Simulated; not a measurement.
# KI: a jump into a vacancy on the K sites, part 2 of 4

The task, for KI: estimate the barrier for vacancy migration on the K sites.

DFT PBE, scalar-relativistic, plane waves, PAW. The steps go on from the part before.

### 5 The atom set half-way, relaxed in that symmetry

Edit input.yaml of step 3 so:

```diff
@@ -9,3 +9,3 @@
     - { symbol: K, position: [0.5, 0.5, 0.5] }
-    - { symbol: K, position: [0.75, 0.75, 0.0] }
+    - { symbol: K, position: [0.875, 0.875, 0.25] }
     - { symbol: K, position: [0.25, 0.75, 0.0] }
@@ -34,6 +34,2 @@
   eigenvalues: true
-  write_density: true
-  write_potential: true
-  elf: true
-  volumetric_format: npy
 relax:
@@ -41,2 +37,3 @@
   f_tol: 0.02
-  max_steps: 50
+  max_steps: 60
+  escape_saddle: false
```

On the command line:

```
dft run input.yaml --threads 4 --pin off --max-ram 9216MiB --backend cpu --events-out ev --progress --plain --runs-dir out
```

The program printed:

```text
Warning: output.stress: scf.convergence.dr2_threshold = 1e-7 eV (the SCF's general default) is looser than the 1.5e-9 eV advised for a printed stress (1e-10 eV for each atom of the cell: 15). What an SCF threshold leaves in a stress goes as its square root, and in the free energy as the threshold itself, and one threshold admits the most on a small cell: of the crystals measured, under no hybrid functional and no lock of the moments, on runs that ended without the residual-converged pass, on stresses that held no estimate of that error, the worst erred by over 100 MPa in a component at 1e-7 eV an atom and by under 5 at 1e-10. Every solve of this run answers to scf.convergence.dr2_threshold, and the tensor of one is reported: a single SCF on the reported geometry and on this run's grids (its basis.xc_grid and basis.ecutrho_ratio typed), with scf.convergence.dr2_threshold at 1.5e-9 eV or tighter, prints it and tightens no other solve. Else set scf.convergence.dr2_threshold to 1.5e-9 eV or tighter. The threshold is an SCF's pass mark: one that does not reach it within its budget of iterations ends unconverged, or closes short of it on a stop that the run arms, and scf.convergence.dr2_threshold's page says what that costs each kind of run
Warning: RAYON_NUM_THREADS=4 ignored (pool sized by the plan → 4); use --threads N
Engine: dft, x86_64-unknown-linux-gnu
Pseudopotentials: kind: paw
Pseudopotential: K, paw, valence charge 9, recommended cutoff 420 eV (normal), K.paw
Pseudopotential: I, paw, valence charge 17, recommended cutoff 420 eV (normal), I.paw
Functional definition: PBE
  parameter kappa = 0.804
  parameter beta = 0.06672455060314922
  exchange = pbe_x(kappa = kappa, mu = beta*pi^2/3)
  correlation = pbe_c(beta = beta)
Crystal: 15 atoms, lattice volume = 742.716 Å³
Basis set: ecut = 420 eV, 14557 PW (Γ), exchange–correlation on 144×144×144 points (8 copies of the dense FFT grid, shifted against one another)
Bands: 120, of which v1, the nominal top of the filled ones, is band 100 counted from 1 (99 counted from 0)
Symmetry: 4 space group operations
Space group: Fmm2 (ITA 42), of the structure as read, at distance tolerance 9.1e-5 Å
k-points: 18 of 64 (time reversal used)
Non-local potential: K, projectors of the file, l = 0: 3, l = 1: 2, l = 2: 2
Non-local potential: I, projectors of the file, l = 0: 2, l = 1: 2, l = 2: 2, l = 3: 2
PAW form: soft (Blöchl's): semilocal exchange-correlation on the pseudo side does not see the compensation charge
PAW one-centre angular grid: K, 110 points (default); XC on 64 Gauss nodes
PAW one-centre angular grid: I, 590 points (default); XC on 64 Gauss nodes
Initial density: superposition of atomic densities (neutral atoms scaled as one to the charged cell's electrons: chi_scale 0, normalization atom), corrected by the library's trained network
Initial wavefunctions: pseudopotential atomic-orbital guess
Functional: x = pbe(κ = 0.804, μ = 0.2195149727645171), c = pbe(β = 0.06672455060314922)
SCF iter   1: F=—  HF=-70885.020618 eV  |F-HF|=—  |Δ(HF+E_count)|=         —  Δρ=8.36e-3  dr2=7.30e-1  ethr=1.77e-3  ⟨swp⟩=11.3  Hψ=11067  notcnv=0  defer=34
preconditioner: auto → Resta (q_TF=auto, 2.192 Å⁻¹)  ε∞=2.2  [insulator: Δε(μ)=3.394 eV  Ē_g=12.652 eV  σ=0.050 eV  W_gap=1.00  n_scr=126 (ndim 8)  ℏωp=14.0 eV  f_vac=0.220  D(μ)=0.00/eV (n_scr^D=0)  ε∞_Penn≈2.2]
SCF iter   2: F=—  HF=-70884.705934 eV  |F-HF|=—  |Δ(HF+E_count)|=   3.15e-1  Δρ=2.90e-3  dr2=9.08e-2  ethr=3.65e-4  ⟨swp⟩=3.8  Hψ=4390  notcnv=0  defer=238
SCF iter   3: F=—  HF=-70884.664831 eV  |F-HF|=—  |Δ(HF+E_count)|=   4.11e-2  Δρ=4.71e-4  dr2=3.90e-3  ethr=4.54e-5  ⟨swp⟩=3.7  Hψ=3868  notcnv=0  defer=238
SCF iter   4: F=—  HF=-70884.664431 eV  |F-HF|=—  |Δ(HF+E_count)|=   4.00e-4  Δρ=1.42e-4  dr2=3.13e-4  ethr=1.95e-6  ⟨swp⟩=2.9  Hψ=3955  notcnv=0  defer=238
SCF iter   5: F=—  HF=-70884.664450 eV  |F-HF|=—  |Δ(HF+E_count)|=   1.86e-5  Δρ=7.92e-5  dr2=7.04e-5  ethr=1.57e-7  ⟨swp⟩=2.0  Hψ=3632  notcnv=0  defer=238
SCF iter   6: F=-70884.664452 eV  HF=-70884.664448 eV  |F-HF|=4.23e-6  |Δ(HF+E_count)|=   2.22e-6  Δρ=1.53e-5  dr2=2.87e-6  ethr=5.00e-9  ⟨swp⟩=16.8  Hψ=14641  notcnv=0
SCF 1 converged in 6 iterations: F = -70884.664452 eV  dr2 = 2.87e-6
relax step   1: F+E_penalty+E_count = -70884.66445198 eV  Δ(F+E_penalty+E_count) = +0.000e0 eV  max|allowed force component| = 1.741e0 eV/Å  Δτ_max = 0.0000 Å  (6 SCF iters, dr2 threshold 1.00e-5 eV, accepted)
Initial density: handed on by an earlier stage of this run
Initial wavefunctions: those handed on with the density
iter 1 solved again at ethr=1.90e-4 eV; its pass at ethr=3.10e-3 eV (dr2=3.81e-1 eV) is discarded
SCF iter   1: F=—  HF=-70885.513419 eV  |F-HF|=—  |Δ(HF+E_count)|=         —  Δρ=6.07e-3  dr2=3.96e-1  ethr=1.90e-4  ⟨swp⟩=1.4  Hψ=7825  notcnv=0  defer=224
preconditioner: auto → Resta (q_TF=auto, 2.192 Å⁻¹)  ε∞=2.2  [insulator: Δε(μ)=3.433 eV  Ē_g=12.795 eV  σ=0.050 eV  W_gap=1.00  n_scr=126 (ndim 8)  ℏωp=14.0 eV  f_vac=0.203  D(μ)=0.00/eV (n_scr^D=0)  ε∞_Penn≈2.2]
SCF iter   2: F=—  HF=-70885.394735 eV  |F-HF|=—  |Δ(HF+E_count)|=   1.19e-1  Δρ=2.25e-3  dr2=1.28e-2  ethr=1.90e-4  ⟨swp⟩=3.7  Hψ=3941  notcnv=0  defer=224
SCF iter   3: F=—  HF=-70885.392873 eV  |F-HF|=—  |Δ(HF+E_count)|=   1.86e-3  Δρ=1.00e-3  dr2=2.18e-3  ethr=6.38e-6  ⟨swp⟩=2.0  Hψ=3662  notcnv=0  defer=233
SCF iter   4: F=-70885.392839 eV  HF=-70885.392869 eV  |F-HF|=2.98e-5  |Δ(HF+E_count)|=   4.36e-6  Δρ=8.39e-5  dr2=7.33e-5  ethr=5.00e-8  ⟨swp⟩=16.6  Hψ=13411  notcnv=0
SCF 2 converged in 4 iterations: F = -70885.392839 eV  dr2 = 7.33e-5
relax step   2: F+E_penalty+E_count = -70885.39283925 eV  Δ(F+E_penalty+E_count) = -7.284e-1 eV  max|allowed force component| = 6.726e-1 eV/Å  Δτ_max = 0.1974 Å  (4 SCF iters, dr2 threshold 1.00e-4 eV, accepted)
SCF iter   1: F=—  HF=-70885.740501 eV  |F-HF|=—  |Δ(HF+E_count)|=         —  Δρ=5.83e-3  dr2=3.67e-1  ethr=1.86e-3  ⟨swp⟩=5.6  Hψ=5109  notcnv=0  defer=229
preconditioner: auto → Resta (q_TF=auto, 2.192 Å⁻¹)  ε∞=2.2  [insulator: Δε(μ)=3.553 eV  Ē_g=12.799 eV  σ=0.050 eV  W_gap=1.00  n_scr=126 (ndim 8)  ℏωp=14.0 eV  f_vac=0.205  D(μ)=0.00/eV (n_scr^D=0)  ε∞_Penn≈2.2]
SCF iter   2: F=—  HF=-70885.625614 eV  |F-HF|=—  |Δ(HF+E_count)|=   1.15e-1  Δρ=2.17e-3  dr2=1.51e-2  ethr=1.84e-4  ⟨swp⟩=3.0  Hψ=4446  notcnv=0  defer=234
SCF iter   3: F=—  HF=-70885.622931 eV  |F-HF|=—  |Δ(HF+E_count)|=   2.68e-3  Δρ=9.22e-4  dr2=2.18e-3  ethr=7.56e-6  ⟨swp⟩=2.0  Hψ=3539  notcnv=0  defer=234
SCF iter   4: F=—  HF=-70885.622984 eV  |F-HF|=—  |Δ(HF+E_count)|=   5.22e-5  Δρ=9.39e-5  dr2=8.00e-5  ethr=1.09e-6  ⟨swp⟩=2.0  Hψ=3575  notcnv=0  defer=234
SCF iter   5: F=-70885.622990 eV  HF=-70885.622989 eV  |F-HF|=1.50e-6  |Δ(HF+E_count)|=   5.16e-6  Δρ=2.54e-5  dr2=6.77e-6  ethr=1.41e-8  ⟨swp⟩=16.3  Hψ=11958  notcnv=0
SCF 3 converged in 5 iterations: F = -70885.622990 eV  dr2 = 6.77e-6
relax step   3: F+E_penalty+E_count = -70885.62299034 eV  Δ(F+E_penalty+E_count) = -2.302e-1 eV  max|allowed force component| = 1.165e-1 eV/Å  Δτ_max = 0.1757 Å  (5 SCF iters, dr2 threshold 2.83e-5 eV, accepted)
SCF iter   1: F=—  HF=-70885.648624 eV  |F-HF|=—  |Δ(HF+E_count)|=         —  Δρ=1.81e-3  dr2=3.92e-2  ethr=1.84e-4  ⟨swp⟩=5.3  Hψ=4094  notcnv=0  defer=233
preconditioner: auto → Resta (q_TF=auto, 2.192 Å⁻¹)  ε∞=2.2  [insulator: Δε(μ)=3.580 eV  Ē_g=12.803 eV  σ=0.050 eV  W_gap=1.00  n_scr=126 (ndim 8)  ℏωp=14.0 eV  f_vac=0.207  D(μ)=0.00/eV (n_scr^D=0)  ε∞_Penn≈2.2]
SCF iter   2: F=—  HF=-70885.636028 eV  |F-HF|=—  |Δ(HF+E_count)|=   1.26e-2  Δρ=6.41e-4  dr2=2.07e-3  ethr=1.96e-5  ⟨swp⟩=2.0  Hψ=4064  notcnv=0  defer=233
SCF iter   3: F=—  HF=-70885.635604 eV  |F-HF|=—  |Δ(HF+E_count)|=   4.25e-4  Δρ=2.50e-4  dr2=1.91e-4  ethr=1.04e-6  ⟨swp⟩=2.0  Hψ=2752  notcnv=0  defer=233
SCF iter   4: F=—  HF=-70885.635810 eV  |F-HF|=—  |Δ(HF+E_count)|=   2.06e-4  Δρ=3.52e-5  dr2=1.14e-5  ethr=9.54e-8  ⟨swp⟩=2.2  Hψ=2912  notcnv=0  defer=233
SCF iter   5: F=—  HF=-70885.635813 eV  |F-HF|=—  |Δ(HF+E_count)|=   2.70e-6  Δρ=1.07e-5  dr2=1.22e-6  ethr=4.24e-10  ⟨swp⟩=16.2  Hψ=12029  notcnv=0
SCF iter   6: F=-70885.635814 eV  HF=-70885.635814 eV  |F-HF|=1.63e-7  |Δ(HF+E_count)|=   8.53e-7  Δρ=3.75e-6  dr2=1.27e-7  ethr=4.24e-10  ⟨swp⟩=5.4  Hψ=7488  notcnv=0
SCF 4 converged in 6 iterations: F = -70885.635814 eV  dr2 = 1.27e-7
relax step   4: F+E_penalty+E_count = -70885.63581370 eV  Δ(F+E_penalty+E_count) = -1.282e-2 eV  max|allowed force component| = 5.537e-2 eV/Å  Δτ_max = 0.0547 Å  (6 SCF iters, dr2 threshold 8.48e-7 eV, accepted)
SCF iter   1: F=—  HF=-70885.643412 eV  |F-HF|=—  |Δ(HF+E_count)|=         —  Δρ=1.14e-3  dr2=1.35e-2  ethr=8.90e-5  ⟨swp⟩=4.0  Hψ=3698  notcnv=0  defer=228
preconditioner: auto → Resta (q_TF=auto, 2.192 Å⁻¹)  ε∞=2.2  [insulator: Δε(μ)=3.610 eV  Ē_g=12.800 eV  σ=0.050 eV  W_gap=1.00  n_scr=126 (ndim 8)  ℏωp=14.0 eV  f_vac=0.207  D(μ)=0.00/eV (n_scr^D=0)  ε∞_Penn≈2.2]
SCF iter   2: F=—  HF=-70885.638955 eV  |F-HF|=—  |Δ(HF+E_count)|=   4.46e-3  Δρ=3.98e-4  dr2=1.12e-3  ethr=6.75e-6  ⟨swp⟩=2.3  Hψ=3235  notcnv=0  defer=228
SCF iter   3: F=—  HF=-70885.638696 eV  |F-HF|=—  |Δ(HF+E_count)|=   2.59e-4  Δρ=1.34e-4  dr2=7.54e-5  ethr=5.58e-7  ⟨swp⟩=2.0  Hψ=2879  notcnv=0  defer=228
SCF iter   4: F=—  HF=-70885.638869 eV  |F-HF|=—  |Δ(HF+E_count)|=   1.74e-4  Δρ=2.10e-5  dr2=4.46e-6  ethr=3.77e-8  ⟨swp⟩=2.0  Hψ=3367  notcnv=0  defer=228
SCF iter   5: F=—  HF=-70885.638870 eV  |F-HF|=—  |Δ(HF+E_count)|=   5.86e-7  Δρ=6.83e-6  dr2=4.62e-7  ethr=2.23e-9  ⟨swp⟩=2.0  Hψ=3732  notcnv=0  defer=228
SCF iter   6: F=-70885.638870 eV  HF=-70885.638870 eV  |F-HF|=6.45e-8  |Δ(HF+E_count)|=   3.56e-7  Δρ=2.52e-6  dr2=6.56e-8  ethr=5.00e-11  ⟨swp⟩=15.6  Hψ=10788  notcnv=0
SCF 5 converged in 6 iterations: F = -70885.638870 eV  dr2 = 6.56e-8
relax step   5: F+E_penalty+E_count = -70885.63887043 eV  Δ(F+E_penalty+E_count) = -3.057e-3 eV  max|allowed force component| = 1.837e-2 eV/Å  Δτ_max = 0.0429 Å  (6 SCF iters, accepted)
SCF converged after 6 iterations
Free energy (F): -70885.638870 eV
Harris-Foulkes:  -70885.638870 eV  (|F-HF|=6.45e-8)
Internal energy: -70885.638870 eV  (E = F + TS)
E sigma→0 (E₀):  -70885.638870 eV
Fermi energy:    3.536069 eV
--- Per-component energies (eV) ---
  E_band       = -4220.624032
  E_kinetic    = 3295.844931
  E_local      = -23578.236149  (includes V_loc(G=0)·N_el)
  E_nonlocal   = -631.190557
  E_hartree    = 11216.615404
  E_xc         = -1978.032055
  E_vxc        = -2192.305047  (∫ρ·V_xc dr)
  E_paw        = -44010.698959  (= ΣΔE_a)
  E_vpaw       = -3547.965315  (= ΣTr[D̂ρ^β])
  E_aug_tail   = -0.000079  (compensation charges beyond the density's cutoff)
  E_ewald      = -15199.941408
  E_smearing   = -0.000000  (= −TS)
  E_closure    = -0.000000  (closes the sum)
  E_deformation_potential = -8.672834  (in the stress; not in F)
  Σ components = -70885.638870   (vs F -70885.638870, Δ=0.00e0)
--- Forces (eV/Å), atoms counted from 1 ---
  atom   1  K     -0.00121671    -0.00131301     0.00565543
  atom   2  K      0.00121671    -0.00131301     0.00565543
  atom   3  K      0.00000000    -0.00027215     0.00226536
  atom   4  K      0.00000000     0.01723818     0.00000000
  atom   5  K     -0.00121671    -0.00131301    -0.00565543
  atom   6  K      0.00121671    -0.00131301    -0.00565543
  atom   7  K      0.00000000    -0.00027215    -0.00226536
  atom   8  I      0.00000000     0.00078702     0.00024353
  atom   9  I      0.00000000     0.00432922     0.00000000
  atom  10  I      0.00000000     0.00432922     0.00000000
  atom  11  I      0.00000000     0.00078702    -0.00024353
  atom  12  I      0.00000000    -0.01837077     0.00000000
  atom  13  I     -0.01094107    -0.00182655     0.00000000
  atom  14  I      0.01094107    -0.00182655     0.00000000
  atom  15  I      0.00000000     0.00029295     0.00000000
  max |Σ_I F_I| component: 5.66e-5 eV/Å
--- Stress (GPa, compression-positive) ---
        0.257261       0.000000       0.000000
        0.000000       0.224981       0.000000
        0.000000       0.000000      -0.352775
  P = ⅓ Tr σ = 0.0432 GPa (0.432 kbar)
--- Band table (eV; the first three rows and the last of 18) ---
  k-point 0: bands = ["-41.3799", "-41.3796", "-41.3777", "-41.3721", "-41.3718", "-41.3286", "-41.3268", "-41.3204", "-41.3161", "-41.3156", "-41.2698", "-41.2698", "-41.2677", "-41.2677", "-41.2592", "-41.2590", "-41.2579", "-41.2579", "-41.2574", "-41.2572", "-41.1978", "-41.1978", "-41.1965", "-41.1965", "-41.1854", "-41.1854", "-41.1824", "-41.1824", "-41.1790", "-41.1789", "-40.9728", "-40.9728", "-40.9722", "-40.9722", "-40.9576", "-40.9576", "-40.9492", "-40.9492", "-40.9464", "-40.9464", "-27.4714", "-27.2113", "-27.2092", "-27.2075", "-27.2068", "-27.1663", "-27.1658", "-11.0116", "-11.0089", "-11.0075", "-10.8301", "-10.7691", "-10.7600", "-10.7486", "-10.7402", "-10.7282", "-10.7203", "-10.7128", "-10.7109", "-10.7059", "-10.6922", "-10.6823", "-10.6743", "-10.6736", "-10.6700", "-10.6695", "-10.6692", "-10.6435", "-9.0256", "-8.9250", "-8.8407", "-8.7848", "-8.7539", "-8.7422", "-8.5336", "-8.5107", "0.2039", "0.2429", "0.2820", "0.2898", "0.4477", "0.6197", "0.7289", "0.8697", "1.0410", "1.0638", "1.0697", "1.0768", "1.1131", "1.1169", "1.1617", "1.2366", "1.2579", "1.3560", "1.3899", "1.3984", "1.4590", "1.4858", "1.6224", "1.7333", "5.3388", "6.7121", "6.9396", "6.9817", "7.0229", "7.0281", "7.0845", "7.0937", "7.3114", "7.3813", "7.4229", "7.4911", "7.5471", "8.1061", "8.4218", "8.4905", "8.5746", "8.6148", "8.7244", "8.7302"]
  k-point 1: bands = ["-41.3799", "-41.3796", "-41.3777", "-41.3721", "-41.3718", "-41.3286", "-41.3268", "-41.3204", "-41.3161", "-41.3156", "-41.2698", "-41.2698", "-41.2677", "-41.2677", "-41.2592", "-41.2590", "-41.2579", "-41.2579", "-41.2574", "-41.2572", "-41.1978", "-41.1978", "-41.1965", "-41.1965", "-41.1854", "-41.1854", "-41.1824", "-41.1824", "-41.1790", "-41.1789", "-40.9728", "-40.9728", "-40.9722", "-40.9722", "-40.9576", "-40.9576", "-40.9492", "-40.9492", "-40.9464", "-40.9464", "-27.4714", "-27.2108", "-27.2100", "-27.2073", "-27.2067", "-27.1663", "-27.1658", "-11.0114", "-11.0090", "-11.0078", "-10.8102", "-10.7824", "-10.7667", "-10.7561", "-10.7372", "-10.7302", "-10.7202", "-10.7104", "-10.7040", "-10.6947", "-10.6945", "-10.6860", "-10.6805", "-10.6762", "-10.6708", "-10.6678", "-10.6667", "-10.6476", "-9.0078", "-8.9282", "-8.8398", "-8.7883", "-8.7681", "-8.7367", "-8.5382", "-8.5081", "0.2076", "0.2501", "0.2886", "0.3662", "0.5465", "0.6112", "0.6925", "0.9241", "0.9870", "1.0116", "1.0628", "1.0851", "1.0948", "1.1397", "1.1622", "1.2165", "1.2424", "1.2623", "1.3575", "1.3869", "1.4630", "1.4688", "1.6042", "1.7273", "5.6717", "6.7578", "6.8319", "6.8502", "6.9744", "7.0004", "7.0598", "7.0693", "7.4023", "7.5435", "7.6080", "7.7424", "7.7685", "7.8252", "8.2752", "8.5747", "8.5779", "8.6583", "8.7635", "8.7933"]
  k-point 2: bands = ["-41.3799", "-41.3796", "-41.3777", "-41.3721", "-41.3718", "-41.3286", "-41.3268", "-41.3204", "-41.3161", "-41.3156", "-41.2698", "-41.2698", "-41.2677", "-41.2677", "-41.2592", "-41.2590", "-41.2579", "-41.2579", "-41.2573", "-41.2572", "-41.1978", "-41.1978", "-41.1965", "-41.1965", "-41.1854", "-41.1854", "-41.1824", "-41.1824", "-41.1790", "-41.1789", "-40.9728", "-40.9728", "-40.9722", "-40.9722", "-40.9576", "-40.9576", "-40.9492", "-40.9492", "-40.9464", "-40.9464", "-27.4714", "-27.2106", "-27.2099", "-27.2082", "-27.2061", "-27.1662", "-27.1658", "-11.0113", "-11.0090", "-11.0081", "-10.7929", "-10.7812", "-10.7691", "-10.7490", "-10.7423", "-10.7383", "-10.7273", "-10.7196", "-10.7054", "-10.7005", "-10.6978", "-10.6791", "-10.6779", "-10.6712", "-10.6708", "-10.6647", "-10.6640", "-10.6529", "-8.9876", "-8.9317", "-8.8381", "-8.7917", "-8.7851", "-8.7317", "-8.5428", "-8.5055", "0.2141", "0.2283", "0.3044", "0.5149", "0.6463", "0.6506", "0.7355", "0.8093", "0.9121", "0.9463", "1.0486", "1.0623", "1.0949", "1.1038", "1.1624", "1.1865", "1.1923", "1.2720", "1.3567", "1.3791", "1.4552", "1.4803", "1.5811", "1.7203", "6.2496", "6.4860", "6.7192", "6.8701", "6.9715", "7.0664", "7.2286", "7.2550", "7.2677", "7.4259", "7.4441", "7.5431", "8.0573", "8.1057", "8.3626", "8.3794", "8.4718", "8.5702", "8.7529", "8.8037"]
  k-point 17: bands = ["-41.3799", "-41.3796", "-41.3777", "-41.3721", "-41.3718", "-41.3286", "-41.3268", "-41.3204", "-41.3161", "-41.3156", "-41.2698", "-41.2698", "-41.2677", "-41.2677", "-41.2592", "-41.2590", "-41.2579", "-41.2579", "-41.2573", "-41.2572", "-41.1978", "-41.1978", "-41.1965", "-41.1965", "-41.1854", "-41.1854", "-41.1824", "-41.1824", "-41.1790", "-41.1789", "-40.9728", "-40.9728", "-40.9722", "-40.9722", "-40.9576", "-40.9576", "-40.9492", "-40.9492", "-40.9464", "-40.9464", "-27.4714", "-27.2106", "-27.2099", "-27.2082", "-27.2061", "-27.1663", "-27.1658", "-11.0129", "-11.0090", "-11.0075", "-10.7856", "-10.7774", "-10.7680", "-10.7444", "-10.7330", "-10.7307", "-10.7231", "-10.7184", "-10.7031", "-10.7005", "-10.6975", "-10.6931", "-10.6896", "-10.6792", "-10.6703", "-10.6693", "-10.6683", "-10.6551", "-8.9493", "-8.9143", "-8.8883", "-8.7859", "-8.7790", "-8.7372", "-8.5485", "-8.5103", "0.3433", "0.3914", "0.4964", "0.5842", "0.6418", "0.6733", "0.7341", "0.8464", "0.9014", "0.9069", "0.9316", "1.0001", "1.0679", "1.0837", "1.1664", "1.1699", "1.1804", "1.2260", "1.2668", "1.2855", "1.2960", "1.3728", "1.4588", "1.7031", "6.7191", "6.8538", "6.9441", "7.1030", "7.1764", "7.3556", "7.4352", "7.5162", "7.6777", "7.6951", "7.7465", "7.8046", "7.8484", "7.9388", "7.9618", "8.0874", "8.2163", "8.2414", "8.4527", "8.4803"]
--- Relaxed structure (5 steps of the walk, 5 accepted, 0 SCFs on fresh bases) ---
  F+E_penalty+E_count = -70885.63887043 eV   max|allowed force component| = 1.837e-2 eV/Å
  atoms:
    - { symbol: K, position: [0.5063355816483136, 0.00471372931613645, 0.5079317396424354] }
    - { symbol: K, position: [0.003218010326298981, 0.5015961579941217, 0.5079317396424354] }
    - { symbol: K, position: [0.5139621172979774, 0.5151933488790559, 0.5291554661770332] }
    - { symbol: K, position: [0.8772365382505806, 0.8727634617494192, 0.25] }
    - { symbol: K, position: [0.24840384200587842, 0.746781989673701, -0.007931739642435365] }
    - { symbol: K, position: [0.7452862706838634, 0.24366441835168626, -0.007931739642435365] }
    - { symbol: K, position: [0.23480665112094418, 0.2360378827020227, -0.02915546617703311] }
    - { symbol: I, position: [0.28989043265200126, 0.9520935001994668, 0.7419839328514682] }
    - { symbol: I, position: [0.7875935789506971, 0.9624064210493026, 0.75] }
    - { symbol: I, position: [0.2875935789506973, 0.46240642104930263, 0.75] }
    - { symbol: I, position: [0.797906499800533, 0.4601095673479988, 0.7580160671485319] }
    - { symbol: I, position: [0.6873838219954078, 0.06261617800459224, 0.25] }
    - { symbol: I, position: [0.25522127480130785, 0.06890625563652444, 0.25] }
    - { symbol: I, position: [0.6810937443634757, 0.49477872519869215, 0.25] }
    - { symbol: I, position: [0.20906805715202342, 0.5409319428479764, 0.25] }
```

Run time: 2.6 min. Hardware: 4 threads of Intel Xeon Platinum 8488C (Sapphire Rapids), shared host; peak memory 2.6 GiB.

Step by step:

| step | energy from step 1 (eV/cell) | largest force component (eV/Å) |
| --- | --- | --- |
| 1 | 0.0000 | 1.7407 |
| 2 | -0.7284 | 0.6726 |
| 3 | -0.9585 | 0.1165 |
| 4 | -0.9714 | 0.0554 |
| 5 | -0.9744 | 0.0184 |

Step 1 is the start.

(Continued in part 3 of 4.)
